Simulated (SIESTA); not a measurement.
Runs of SIESTA 5.4.2 on Si. Symmetry: Fd-3m, No. 227, cubic system. Conventional cell: a = 5.444 Å, b = 5.444 Å, c = 5.444 Å, α = 90.00°, β = 90.00°, γ = 90.00°. Si (site symmetry -43m) has 4 Si at 2.36 Å as nearest neighbours. 

| task | level | potentials or basis | cell | k mesh | optimiser | force tolerance | stress tolerance (GPa) | displacement | polarization grid | grid cutoff | gap on the mesh (eV) | pressure (GPa) | V0 of scaled cells (Å³/atom) | relaxed volume (Å³/atom) | B0 (GPa) |
| --- | --- | --- | --- | --- | --- | --- | --- | --- | --- | --- | --- | --- | --- | --- | --- |
| relaxation of cell and atoms | optB88-vdW | PseudoDojo 0.4 standard (PBE files), DZP (energy shift 0.002 Ry) | relaxed to 10 GPa | 8 × 8 × 8 | Broyden | 0.01 eV/Å | - | - | - | 500 Ry | 0.64 | 10.1 | - | - | - |
| equation of state | PBE | SG15 1.2 NC or PseudoDojo by element (PBE files), DZP (energy shift 0.002 Ry) | as given | 8 × 8 × 8 | - | - | - | - | - | 500 Ry | - | - | (b) | - | 87 |
| relaxation of cell and atoms | PBEsol | PseudoDojo 0.4 standard (PBEsol files), DZP (energy shift 0.002 Ry) | relaxed | 6 × 6 × 6 | Broyden | 0.01 eV/Å | 0.05 | - | - | 750 Ry | 0.63 | 0.0 | - | 20.34 | - |
| relaxation of cell and atoms | xPBE | PseudoDojo 0.4 standard (PBE files), DZP (energy shift 0.002 Ry) | relaxed | 8 × 8 × 8 | CG | 0.02 eV/Å | - | - | - | 500 Ry | 0.72 | 0.0 | - | 20.78 | - |
| equation of state | PBEJsJrLO | PseudoDojo 0.4 standard (PBE files), DZP (energy shift 0.002 Ry) | as given | 8 × 8 × 8 | - | - | - | - | - | 500 Ry | - | - | (a) | - | 88 |

Alike in all rows: no spin polarisation; smearing fermi-dirac 0.05 eV; energy shift 0.002 Ry.

Problem. Fill in the values left out.

Solution. (a) 20.63; (b) 20.87.

Caveats: the basis of atomic orbitals isn't converged, which shifts pressures, moduli and gaps; the potentials were made for another functional, which shifts forces and pressure (some runs).

A k mesh can miss the band edges.

Wall time of the runs with 2 atoms in the input: xPBE cell relaxation, 89 s; PBEsol cell relaxation, 1.7 min; PBE equation of state, 3.1 min; optB88-vdW cell relaxation, 3.2 min; PBEJsJrLO equation of state, 3.9 min. They ran on one thread of Arm Neoverse V1. This isn't a like-for-like benchmark. The hosts were shared with other jobs.
